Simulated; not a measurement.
Program: an electronic-structure code.

The input (input.yaml):

```yaml
accuracy: low
crystal:
  lattice:
    - [6.008993, 0.0, 0.0]
    - [3.004497, 5.203941, 0.0]
    - [0.0, 0.0, 17.132903]
  atoms:
    - { symbol: Mg, position: [0.0, 0.0, 0.0583672] }
    - { symbol: O, position: [0.3333333, 0.8333333, 0.1299593] }
    - { symbol: Mg, position: [0.0, 0.5, 0.0583672] }
    - { symbol: O, position: [0.3333333, 0.3333333, 0.1299593] }
    - { symbol: Mg, position: [0.5, 0.0, 0.0583672] }
    - { symbol: O, position: [0.8333333, 0.8333333, 0.1299593] }
    - { symbol: Mg, position: [0.5, 0.5, 0.0583672] }
    - { symbol: O, position: [0.8333333, 0.3333333, 0.1299593] }
    - { symbol: Mg, position: [0.68147836, 0.67871832, 0.207019] }
    - { symbol: O, position: [0.01566629, 0.47196784, 0.28807945] }
    - { symbol: Mg, position: [0.68929433, 0.17142092, 0.20854436] }
    - { symbol: O, position: [0.03820317, 0.96274278, 0.27362664] }
    - { symbol: Mg, position: [0.18691189, 0.6364804, 0.20764747] }
    - { symbol: O, position: [0.50698185, 0.49290275, 0.27543035] }
    - { symbol: Mg, position: [0.19753101, 0.16706169, 0.21355434] }
    - { symbol: O, position: [0.5192854, -0.00772526, 0.27741063] }
    - { symbol: Mg, position: [0.38700566, 0.31005819, 0.3712911] }
    - { symbol: O, position: [0.72498003, 0.12243859, 0.42159226] }
    - { symbol: Mg, position: [0.34652219, 0.81357797, 0.33515202] }
    - { symbol: O, position: [0.69807141, 0.63586588, 0.41683869] }
    - { symbol: Mg, position: [0.85237889, 0.30257859, 0.36287857] }
    - { symbol: O, position: [0.26245005, 0.08199788, 0.43053284] }
    - { symbol: Mg, position: [0.86652387, 0.80749007, 0.37047253] }
    - { symbol: O, position: [0.24916499, 0.6300027, 0.42917817] }
    - { symbol: Ti, position: [0.40408521, 0.78852697, 0.47752046], spin: 1.0 }
magnetization:
  spin_polarized: true
basis:
  ecutwfc: 420.0
kpoints:
  mp_grid: { grid: [2, 2, 1] }
hamiltonian:
  xc: pbe
  pseudopotentials: { kind: paw, paw: { folder: soft_1 } }
scf:
  occupations: { method: fermi_dirac, width: 0.05 }
  lower_state_search: "off"
  max_iter: 100
md:
  timestep: 1
  n_steps: 25
  ensemble: nve
  temperature: 1000.0
  initial_velocities: maxwell_boltzmann
  seed: 665241
  constraints: [{ sites: [0, 1, 2, 3, 4, 5, 6, 7] }]
  temperature_schedule: [{ n_steps: 10, end_temperature: 100.0 }]
```

Command:

```bash
$ dft run input.yaml --threads 4 --pin off --max-ram 10240MiB --backend cpu --events-out ev --progress --plain --runs-dir out
```

Task: What does the program answer?

Result: The program refused the input.

```
Error: invalid value for `md.temperature_schedule`: only applies to ensemble: nvt_langevin, nvt_nose_hoover or npt_langevin, whose set-point it moves — drop it or switch ensemble
```

The PBE dynamics run behind this (25 atoms in its input) lasted 0.05 s of wall time on 4 threads of Arm Neoverse V2, with a peak memory of 0.065 GiB. The host was shared, so the time is rough. The program was a development build.
